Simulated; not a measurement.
# CuH4 (quartet): one geometry, many settings, part 2 of 2

Gaussian basis; the settings change from run to run. The steps go on from the part before.

### Step 4. CCSD on UHF/def2-mTZVP

The input, in.yaml:

```yaml
crystal:
  periodic: [false, false, false]
  atoms:
    - {symbol: Cu, position_ang: [0.000000, 0.000000, 0.000000]}
    - {symbol: H, position_ang: [0.000000, 0.481552, 1.496401]}
    - {symbol: H, position_ang: [0.000000, -0.481552, 1.496401]}
    - {symbol: H, position_ang: [0.000000, 0.481552, -1.496401]}
    - {symbol: H, position_ang: [0.000000, -0.481552, -1.496401]}
basis:
  gaussian: {orbitals: def2-mTZVP}
magnetization: {spin_polarized: true, initial_magnetization: 3}
correlation: {method: ccsd, electrons: all}
accuracy: high
scf: {lower_state_search: off}
```

The run is started by

```bash
$ dft run in.yaml --threads 1 --pin off --events-out ev --progress --plain --max-ram 2393MiB
```

Log:

```text
Functional definition: HF
  name "HF"
  cite "Fock, Z. Phys. 61, 126 (1930) doi:10.1007/BF01340294"
  parent pbe
  exchange = exact_x
  correlation = 0
these checks for a lower state are left out or cut short: stability, starts, cluster_reference, orbital_swaps, neighbouring_geometries, increment
945 factors; integrals over basis functions are off by at most 4.5e-9 eV
mean field evaluation 1: about -44649.7582 eV, gradient 1.2e1 eV
mean field evaluation 2: about -44649.8754 eV, gradient 1.2e1 eV
mean field evaluation 4: about -44651.4447 eV, gradient 4.6e0 eV
mean field evaluation 8: about -44651.5368 eV, gradient 2.6e-1 eV
mean field evaluation 16: about -44651.5679 eV, gradient 2.1e-1 eV
mean field evaluation 32: about -44651.5839 eV, gradient 2.3e-5 eV
mean field -44651.58391468 eV, -1640.9154429337 hartree, gradient 2.7e-8 eV, S^2 3.754832; 0 other end points of the search recorded, 0 dependent functions left out
reference -44651.58391468 eV, -1640.9154429337 hartree; 18, 15 occupied and 27, 30 virtual orbitals, 945 factors
second order -12.91359480 eV of doubles, -0.00000000 eV of singles
cycle   1  -10.94255081 eV  change     2.0e0 eV  update   1.4e-1
cycle   2  -11.85380141 eV  change   -9.1e-1 eV  update   6.5e-2
cycle   3  -12.07358148 eV  change   -2.2e-1 eV  update   3.0e-2
cycle   4  -12.06261237 eV  change    1.1e-2 eV  update   1.7e-2
cycle   5  -12.07521137 eV  change   -1.3e-2 eV  update   1.0e-2
cycle   6  -12.09239371 eV  change   -1.7e-2 eV  update   4.4e-3
cycle   7  -12.09191848 eV  change    4.8e-4 eV  update   2.4e-3
cycle   8  -12.09122312 eV  change    7.0e-4 eV  update   1.3e-3
cycle   9  -12.09323323 eV  change   -2.0e-3 eV  update   1.0e-3
cycle  10  -12.09318062 eV  change    5.3e-5 eV  update   8.9e-4
cycle  11  -12.09253435 eV  change    6.5e-4 eV  update   8.1e-4
cycle  12  -12.09403194 eV  change   -1.5e-3 eV  update   7.5e-4
cycle  13  -12.09302891 eV  change    1.0e-3 eV  update   6.7e-4
cycle  14  -12.09362698 eV  change   -6.0e-4 eV  update   5.8e-4
cycle  15  -12.09487781 eV  change   -1.3e-3 eV  update   4.2e-4
cycle  16  -12.09409794 eV  change    7.8e-4 eV  update   2.7e-4
cycle  17  -12.09446146 eV  change   -3.6e-4 eV  update   1.7e-4
cycle  18  -12.09457506 eV  change   -1.1e-4 eV  update   1.1e-4
cycle  19  -12.09440167 eV  change    1.7e-4 eV  update   5.3e-5
cycle  20  -12.09448686 eV  change   -8.5e-5 eV  update   3.4e-5
cycle  21  -12.09453676 eV  change   -5.0e-5 eV  update   2.5e-5
cycle  22  -12.09446387 eV  change    7.3e-5 eV  update   1.7e-5
cycle  23  -12.09448660 eV  change   -2.3e-5 eV  update   1.1e-5
cycle  24  -12.09449440 eV  change   -7.8e-6 eV  update   4.9e-6
cycle  25  -12.09449129 eV  change    3.1e-6 eV  update   2.6e-6
cycle  26  -12.09449543 eV  change   -4.1e-6 eV  update   1.4e-6
cycle  27  -12.09449541 eV  change    2.4e-8 eV  update   8.9e-7
cycle  28  -12.09449519 eV  change    2.2e-7 eV  update   5.8e-7
cycle  29  -12.09449603 eV  change   -8.5e-7 eV  update   3.1e-7
cycle  30  -12.09449626 eV  change   -2.3e-7 eV  update   2.0e-7
cycle  31  -12.09449623 eV  change    2.8e-8 eV  update   1.0e-7
cycle  32  -12.09449639 eV  change   -1.6e-7 eV  update   7.1e-8
cycle  33  -12.09449636 eV  change    3.6e-8 eV  update   4.9e-8
cycle  34  -12.09449598 eV  change    3.7e-7 eV  update   7.0e-8
cycle  35  -12.09449609 eV  change   -1.0e-7 eV  update   3.7e-8
cycle  36  -12.09449603 eV  change    5.1e-8 eV  update   2.2e-8
cycle  37  -12.09449606 eV  change   -2.2e-8 eV  update   1.3e-8
cycle  38  -12.09449607 eV  change   -8.7e-9 eV  update   5.7e-9
cycle  39  -12.09449606 eV  change    1.8e-9 eV  update   2.6e-9
Total energy: -44663.67841074 eV, -1641.3599074661 hartree
Checks for a lower state left out: stability, starts, cluster_reference, orbital_swaps, neighbouring_geometries, increment
```

Wall time 8.5 s (1 thread of Arm Neoverse V2, shared host).

From the report: ⟨S²⟩ of the determinant 3.755 (pure quartet: 3.75); correlation -12.0945 eV; T1 0.023; largest double amplitude 0.06.

### Step 5. CCSD(T) on UHF/def2-mTZVP

in.yaml, as its differences from that of step 4:

```diff
@@ -11,4 +11,2 @@
 magnetization: {spin_polarized: true, initial_magnetization: 3}
-correlation: {method: ccsd, electrons: all}
-accuracy: high
-scf: {lower_state_search: off}
+correlation: {method: ccsd_t, electrons: outside_noble_gas, diis_vectors: 12}
```

The command is unchanged.

Log:

```text
Functional definition: HF
  name "HF"
  cite "Fock, Z. Phys. 61, 126 (1930) doi:10.1007/BF01340294"
  parent pbe
  exchange = exact_x
  correlation = 0
515 factors; integrals over basis functions are off by at most 8.2e-4 eV
mean field evaluation 1: about -44649.0284 eV, gradient 1.2e1 eV
mean field evaluation 2: about -44649.8139 eV, gradient 1.2e1 eV
mean field evaluation 4: about -44651.4404 eV, gradient 4.6e0 eV
mean field evaluation 8: about -44651.5375 eV, gradient 2.7e-1 eV
mean field evaluation 16: about -44651.5839 eV, gradient 4.2e-4 eV
mean field evaluation 32: about -44651.8554 eV, gradient 2.2e-1 eV
mean field evaluation 64: about -44651.5833 eV, gradient 3.8e-1 eV
mean field evaluation 96: about -44651.2681 eV, gradient 7.2e-4 eV
mean field evaluation 128: about -44651.2681 eV, gradient 1.9e-6 eV
mean field evaluation 160: about -44651.7429 eV, gradient 8.8e-1 eV
mean field evaluation 192: about -44650.4417 eV, gradient 7.0e-1 eV
mean field evaluation 224: about -44651.8639 eV, gradient 9.2e-2 eV
mean field evaluation 256: about -44651.8662 eV, gradient 6.3e-2 eV
mean field evaluation 288: about -44651.8554 eV, gradient 2.1e-1 eV
mean field evaluation 320: about -44651.2680 eV, gradient 1.4e-2 eV
mean field evaluation 352: about -44650.6393 eV, gradient 9.9e-4 eV
mean field evaluation 384: about -44651.2628 eV, gradient 1.5e0 eV
mean field evaluation 416: about -44651.8659 eV, gradient 6.0e-2 eV
mean field evaluation 448: about -44651.0606 eV, gradient 1.3e0 eV
mean field evaluation 480: about -44648.5875 eV, gradient 7.4e-4 eV
mean field evaluation 512: about -44650.2780 eV, gradient 5.6e0 eV
mean field evaluation 544: about -44649.4948 eV, gradient 2.7e-4 eV
mean field evaluation 576: about -44650.3529 eV, gradient 5.5e-1 eV
mean field evaluation 608: about -44648.8200 eV, gradient 1.7e1 eV
mean field evaluation 640: about -44651.8659 eV, gradient 9.5e-3 eV
mean field evaluation 672: about -44651.3052 eV, gradient 3.2e-4 eV
mean field evaluation 704: about -44651.2517 eV, gradient 2.5e-3 eV
mean field evaluation 736: about -44650.8236 eV, gradient 4.5e-1 eV
mean field evaluation 768: about -44650.3598 eV, gradient 4.4e-3 eV
mean field evaluation 800: about -44650.6273 eV, gradient 3.1e-1 eV
mean field evaluation 832: about -44649.4948 eV, gradient 4.5e-3 eV
mean field evaluation 864: about -44648.5873 eV, gradient 9.5e-2 eV
mean field evaluation 896: about -44649.1601 eV, gradient 5.6e-1 eV
mean field evaluation 928: about -44648.0539 eV, gradient 1.4e1 eV
mean field evaluation 960: about -44647.9647 eV, gradient 4.4e-1 eV
mean field evaluation 992: about -44647.1931 eV, gradient 1.6e1 eV
mean field evaluation 1024: about -44648.4342 eV, gradient 4.4e0 eV
mean field evaluation 1056: about -44644.1045 eV, gradient 5.8e1 eV
mean field evaluation 1088: about -44651.8657 eV, gradient 7.3e-2 eV
mean field evaluation 1120: about -44648.9222 eV, gradient 1.2e0 eV
mean field evaluation 1152: about -44649.1633 eV, gradient 1.3e-1 eV
mean field evaluation 1184: about -44651.0849 eV, gradient 6.4e-3 eV
mean field evaluation 1216: about -44651.2735 eV, gradient 9.0e-3 eV
mean field evaluation 1248: about -44650.8265 eV, gradient 6.5e-3 eV
mean field evaluation 1280: about -44650.4222 eV, gradient 5.4e0 eV
mean field evaluation 1312: about -44650.0406 eV, gradient 4.3e0 eV
mean field evaluation 1344: about -44648.2695 eV, gradient 1.0e-1 eV
mean field evaluation 1376: about -44648.0787 eV, gradient 1.2e-1 eV
mean field evaluation 1408: about -44648.6209 eV, gradient 1.7e0 eV
mean field evaluation 1440: about -44648.4345 eV, gradient 8.5e-1 eV
mean field evaluation 1472: about -44646.9971 eV, gradient 3.5e0 eV
mean field evaluation 1504: about -44651.2431 eV, gradient 1.7e0 eV
mean field evaluation 1536: about -44651.2681 eV, gradient 7.7e-4 eV
mean field evaluation 1568: about -44651.0849 eV, gradient 3.8e-2 eV
mean field evaluation 1600: about -44650.8265 eV, gradient 4.1e-4 eV
mean field evaluation 1632: about -44650.1666 eV, gradient 5.2e-4 eV
mean field evaluation 1664: about -44648.5756 eV, gradient 3.1e-2 eV
mean field evaluation 1696: about -44648.2696 eV, gradient 2.0e-1 eV
mean field evaluation 1728: about -44648.1610 eV, gradient 1.6e-2 eV
mean field evaluation 1760: about -44648.4404 eV, gradient 9.1e-2 eV
mean field evaluation 1792: about -44650.0234 eV, gradient 1.4e0 eV
mean field -44651.86592013 eV, -1640.9258064430 hartree, gradient 2.3e-6 eV, S^2 3.755644; 37 other end points of the search recorded, 0 dependent functions left out
determinant -44651.86592013 eV, -1640.9258064430 hartree, with singles and doubles -44658.77979535 eV, -1641.1798866711 hartree
determinant -44651.58385075 eV, -1640.9154405843 hartree, with singles and doubles -44659.15032281 eV, -1641.1935033039 hartree
determinant -44651.30519191 eV, -1640.9052000610 hartree, with singles and doubles -44658.05331483 eV, -1641.1531890043 hartree
determinant -44651.27346519 eV, -1640.9040341255 hartree, with singles and doubles -44658.04318950 eV, -1641.1528169054 hartree
determinant -44651.26808278 eV, -1640.9038363258 hartree, with singles and doubles -44658.71644644 eV, -1641.1775586414 hartree
determinant -44651.25171033 eV, -1640.9032346491 hartree, with singles and doubles -44658.70704683 eV, -1641.1772132122 hartree
determinant -44651.18434430 eV, -1640.9007589932 hartree, with singles and doubles -44657.84212856 eV, -1641.1454280519 hartree
determinant -44651.08489654 eV, -1640.8971043555 hartree, with singles and doubles -44657.77161552 eV, -1641.1428367455 hartree
determinant -44650.82646363 eV, -1640.8876071214 hartree, with singles and doubles -44658.23483787 eV, -1641.1598598528 hartree
determinant -44650.70918589 eV, -1640.8832972438 hartree, with singles and doubles -44658.07940269 eV, -1641.1541477154 hartree
determinant -44650.63928213 eV, -1640.8807283280 hartree, with singles and doubles -44658.25453175 eV, -1641.1605835897 hartree
determinant -44650.35978488 eV, -1640.8704569935 hartree, with singles and doubles -44657.86832241 eV, -1641.1463906582 hartree
determinant -44650.16664091 eV, -1640.8633590836 hartree, with singles and doubles -44657.71298978 eV, -1641.1406822893 hartree
determinant -44650.03639396 eV, -1640.8585725963 hartree, with singles and doubles -44657.50137723 eV, -1641.1329056717 hartree
determinant -44649.49481539 eV, -1640.8386699510 hartree, with singles and doubles -44656.90372184 eV, -1641.1109422412 hartree
determinant -44649.16335136 eV, -1640.8264888724 hartree, with singles and doubles -44656.77634527 eV, -1641.1062612385 hartree
determinant -44649.00735971 eV, -1640.8207562853 hartree, with singles and doubles -44656.53826506 eV, -1641.0975119521 hartree
determinant -44648.68455957 eV, -1640.8088935989 hartree, with singles and doubles -44656.21246401 eV, -1641.0855389844 hartree
determinant -44648.58747741 eV, -1640.8053258952 hartree, with singles and doubles -44655.94057712 eV, -1641.0755473254 hartree
determinant -44648.57559790 eV, -1640.8048893315 hartree, with singles and doubles -44655.94375956 eV, -1641.0756642780 hartree
determinant -44648.44095622 eV, -1640.7999413410 hartree, with singles and doubles -44655.92140369 eV, -1641.0748427149 hartree
determinant -44651.86592013 eV, -1640.9258064430 hartree, with singles and doubles -44658.79011504 eV, -1641.1802659127 hartree
determinant -44651.58385075 eV, -1640.9154405843 hartree, with singles and doubles -44659.16051308 eV, -1641.1938777893 hartree
determinant -44651.26808278 eV, -1640.9038363258 hartree, with singles and doubles -44658.72228456 eV, -1641.1777731883 hartree
determinant -44651.25171033 eV, -1640.9032346491 hartree, with singles and doubles -44658.70407218 eV, -1641.1771038957 hartree
mean field evaluation 1824: about -44651.5838 eV, gradient 1.8e-2 eV
9 core orbitals not correlated: weight in the atoms' cores, before any rotation towards them, 1.000 or more for the frozen orbitals, at most 0.000 for the correlated occupied ones
reference -44651.58385075 eV, -1640.9154405843 hartree; 9, 6 occupied and 27, 30 virtual orbitals, 515 factors
second order -7.46741305 eV of doubles, -0.00000000 eV of singles
cycle   1  -7.57666503 eV  change   -2.7e-6 eV  update   4.4e-6
perturbative correction -0.21713732 eV, -0.0079796493 hartree
Total energy: -44659.37765309 eV, -1641.2018575377 hartree
```

Wall time 29 s (1 thread of Arm Neoverse V2, shared host).

From the report: ⟨S²⟩ of the determinant 3.755 (pure quartet: 3.75); correlation -7.7938 eV; T1 0.031; largest double amplitude 0.06.

### Step 6. BCCD/def2-SVP

in.yaml, as its differences from that of step 5:

```diff
@@ -9,4 +9,7 @@
 basis:
-  gaussian: {orbitals: def2-mTZVP}
-magnetization: {spin_polarized: true, initial_magnetization: 3}
-correlation: {method: ccsd_t, electrons: outside_noble_gas, diis_vectors: 12}
+  gaussian: {orbitals: def2-SVP, point_charges: [{charge: -0.50, position_ang: [4.024, 0.629, -0.463]}]}
+magnetization: {spin_polarized: false, initial_magnetization: 3}
+hamiltonian: {xc: {name: PBE0}}
+correlation: {method: bccd, electrons: outside_noble_gas}
+accuracy: high
+output: {forces: true}
```

Same command.

Log:

```text
Functional definition: PBE0
  name "PBE0"
  cite "Adamo & Barone, J. Chem. Phys. 110, 6158 (1999) doi:10.1063/1.478522"
  cite "Perdew, Burke & Ernzerhof, Phys. Rev. Lett. 77, 3865 (1996) doi:10.1103/PhysRevLett.77.3865"
  parent pbe
  parameter a = 0.25
  parameter kappa = 0.804
  parameter beta = 0.06672455060314922
  exchange = (1 - a)*pbe_x(kappa = kappa, mu = beta*pi^2/3) + a*exact_x
  correlation = pbe_c(beta = beta)
1129 factors; integrals over basis functions are off by at most 4.5e-9 eV
mean field evaluation 1: about -44682.5569 eV, gradient 1.1e1 eV
mean field evaluation 2: about -44682.7563 eV, gradient 1.1e1 eV
mean field evaluation 4: about -44683.0557 eV, gradient 5.9e0 eV
mean field evaluation 8: about -44683.1159 eV, gradient 2.4e-1 eV
mean field evaluation 16: about -44683.1175 eV, gradient 1.7e-3 eV
mean field evaluation 32: about -44683.1175 eV, gradient 3.9e-7 eV
mean field -44683.11754120 eV, -1642.0742823344 hartree, gradient 4.7e-8 eV, S^2 3.750000; 6 other end points of the search recorded, 0 dependent functions left out
mean field evaluation 64: about -44643.5744 eV, gradient 1.3e1 eV
mean field evaluation 96: about -44646.0884 eV, gradient 1.8e-4 eV
mean field evaluation 128: about -44646.0662 eV, gradient 3.4e0 eV
mean field evaluation 160: about -44645.2972 eV, gradient 1.2e0 eV
mean field evaluation 192: about -44646.0808 eV, gradient 8.4e-1 eV
mean field evaluation 224: about -44645.3618 eV, gradient 1.4e0 eV
9 core orbitals not correlated: weight in the atoms' cores, before any rotation towards them, 1.000 or more for the frozen orbitals, at most 0.000 for the correlated occupied ones
reference -44644.87307553 eV, -1640.6688241440 hartree; 9, 6 occupied and 33, 36 virtual orbitals, 1129 factors
second order -8.90235743 eV of doubles, -0.49606246 eV of singles
cycle   1  -8.38292989 eV  change     1.0e0 eV  update   1.1e-1
cycle   2  -8.83975020 eV  change   -4.6e-1 eV  update   5.5e-2
cycle   3  -8.91973664 eV  change   -8.0e-2 eV  update   1.6e-2
cycle   4  -8.93693610 eV  change   -1.7e-2 eV  update   8.4e-3
cycle   5  -8.94137646 eV  change   -4.4e-3 eV  update   5.1e-3
cycle   6  -8.93914742 eV  change    2.2e-3 eV  update   3.1e-3
cycle   7  -8.93911919 eV  change    2.8e-5 eV  update   1.8e-3
cycle   8  -8.93991216 eV  change   -7.9e-4 eV  update   1.3e-3
cycle   9  -8.93977045 eV  change    1.4e-4 eV  update   9.1e-4
cycle  10  -8.93988030 eV  change   -1.1e-4 eV  update   7.3e-4
cycle  11  -8.94023247 eV  change   -3.5e-4 eV  update   6.3e-4
cycle  12  -8.94009349 eV  change    1.4e-4 eV  update   5.8e-4
cycle  13  -8.94025992 eV  change   -1.7e-4 eV  update   5.2e-4
cycle  14  -8.94027646 eV  change   -1.7e-5 eV  update   4.3e-4
cycle  15  -8.93992330 eV  change    3.5e-4 eV  update   3.4e-4
cycle  16  -8.94006510 eV  change   -1.4e-4 eV  update   2.4e-4
cycle  17  -8.94005461 eV  change    1.0e-5 eV  update   1.6e-4
cycle  18  -8.94011636 eV  change   -6.2e-5 eV  update   9.4e-5
cycle  19  -8.94020703 eV  change   -9.1e-5 eV  update   4.7e-5
cycle  20  -8.94018753 eV  change    1.9e-5 eV  update   2.4e-5
cycle  21  -8.94018043 eV  change    7.1e-6 eV  update   1.5e-5
cycle  22  -8.94018256 eV  change   -2.1e-6 eV  update   1.2e-5
cycle  23  -8.94017058 eV  change    1.2e-5 eV  update   9.1e-6
cycle  24  -8.94017317 eV  change   -2.6e-6 eV  update   7.6e-6
cycle  25  -8.94017402 eV  change   -8.5e-7 eV  update   6.7e-6
cycle  26  -8.94017138 eV  change    2.6e-6 eV  update   6.1e-6
cycle  27  -8.94017343 eV  change   -2.0e-6 eV  update   5.8e-6
cycle  28  -8.94017179 eV  change    1.6e-6 eV  update   5.2e-6
cycle  29  -8.94017156 eV  change    2.3e-7 eV  update   4.4e-6
cycle  30  -8.94017417 eV  change   -2.6e-6 eV  update   3.6e-6
cycle  31  -8.94017415 eV  change    2.2e-8 eV  update   2.7e-6
cycle  32  -8.94017361 eV  change    5.4e-7 eV  update   2.2e-6
cycle  33  -8.94017390 eV  change   -3.0e-7 eV  update   1.9e-6
cycle  34  -8.94017300 eV  change    9.0e-7 eV  update   1.6e-6
cycle  35  -8.94017360 eV  change   -6.0e-7 eV  update   1.3e-6
cycle  36  -8.94017412 eV  change   -5.2e-7 eV  update   1.0e-6
cycle  37  -8.94017342 eV  change    7.0e-7 eV  update   6.3e-7
cycle  38  -8.94017316 eV  change    2.6e-7 eV  update   3.8e-7
cycle  39  -8.94017282 eV  change    3.4e-7 eV  update   2.6e-7
cycle  40  -8.94017288 eV  change   -6.4e-8 eV  update   2.0e-7
cycle  41  -8.94017282 eV  change    6.0e-8 eV  update   1.5e-7
cycle  42  -8.94017283 eV  change   -1.2e-8 eV  update   1.1e-7
cycle  43  -8.94017281 eV  change    2.0e-8 eV  update   9.0e-8
cycle  44  -8.94017278 eV  change    3.4e-8 eV  update   8.0e-8
cycle  45  -8.94017282 eV  change   -4.5e-8 eV  update   7.2e-8
cycle  46  -8.94017241 eV  change    4.1e-7 eV  update   9.5e-8
cycle  47  -8.94017254 eV  change   -1.3e-7 eV  update   6.8e-8
cycle  48  -8.94017250 eV  change    4.8e-8 eV  update   6.1e-8
cycle  49  -8.94017251 eV  change   -9.4e-9 eV  update   5.7e-8
cycle  50  -8.94017253 eV  change   -2.6e-8 eV  update   5.1e-8
cycle  51  -8.94017253 eV  change    1.5e-9 eV  update   4.3e-8
cycle  52  -8.94017254 eV  change   -9.7e-9 eV  update   3.3e-8
cycle  53  -8.94017253 eV  change    6.5e-9 eV  update   2.4e-8
cycle  54  -8.94017251 eV  change    1.9e-8 eV  update   1.7e-8
cycle  55  -8.94017251 eV  change    9.0e-9 eV  update   1.3e-8
cycle  56  -8.94017251 eV  change   -4.2e-9 eV  update   1.2e-8
cycle  57  -8.94017251 eV  change    4.7e-9 eV  update   1.1e-8
cycle  58  -8.94017251 eV  change   -7.7e-9 eV  update   9.1e-9
cycle  59  -8.94017251 eV  change    3.3e-9 eV  update   6.9e-9
cycle  60  -8.94017251 eV  change   -1.5e-9 eV  update   5.2e-9
cycle  61  -8.94017251 eV  change   -1.5e-9 eV  update   4.4e-9
cycle  62  -8.94017251 eV  change   9.5e-11 eV  update   3.4e-9
cycle  63  -8.94017251 eV  change  -6.6e-10 eV  update   2.6e-9
cycle  64  -8.94017251 eV  change   9.7e-10 eV  update   2.2e-9
cycle  65  -8.94017251 eV  change   2.5e-10 eV  update   1.9e-9
cycle  66  -8.94017251 eV  change  -2.5e-10 eV  update   1.7e-9
the calculation of the forces begins
Total energy: -44653.81324804 eV, -1640.9973694239 hartree
Atom 0 at     0.000000     0.000000     0.000000 Å, force    -1.585638    -0.005874     0.012152 eV/Å
Atom 1 at     0.000000     0.481552     1.496401 Å, force     0.389336    -1.478537     2.041634 eV/Å
Atom 2 at     0.000000    -0.481552     1.496401 Å, force     0.435529     1.478412     2.097347 eV/Å
Atom 3 at     0.000000     0.481552    -1.496401 Å, force     0.404130    -1.571493    -2.084539 eV/Å
Atom 4 at     0.000000    -0.481552    -1.496401 Å, force     0.426212     1.596536    -2.072562 eV/Å
Dipole moment:     0.337467     0.013553    -0.027524 e Å
```

It took 73 s on 1 thread of Arm Neoverse V2, shared host; peak memory 0.39 GiB.

From the report: correlation -8.9402 eV; largest double amplitude 0.04.

### Step 7. All runs side by side

```csv
level,correlated,functions,energy (eV),time
CCSD/STO-3G (on B3LYP orbitals),outside noble gas,22,-44153.1748,12 s
CCSD(T) on UHF/STO-3G,valence,22,-44153.5905,7.5 s
CCSD on UHF/def2-mTZVP,all,45,-44663.6784,8.5 s
CCSD(T) on UHF/def2-mTZVP,outside noble gas,45,-44659.3777,29 s
"BCCD/def2-SVP (beside a point charge, on PBE0 orbitals)",outside noble gas,51,-44653.8132,73 s
```

### Step 8. Outcome

This closing draws on all 2 parts.

| quantity | value |
| --- | --- |
| runs | 5 |
| quickest | CCSD(T) on UHF/STO-3G, 7.5 s |
| slowest | BCCD/def2-SVP (beside a point charge, on PBE0 orbitals), 73 s |

In words: Total energies in different bases, with other cores or another treatment of relativity can't be set against each other. BCCD/def2-SVP (beside a point charge, on PBE0 orbitals) took 10 times as long as CCSD(T) on UHF/STO-3G; the jobs differ in more than the method.
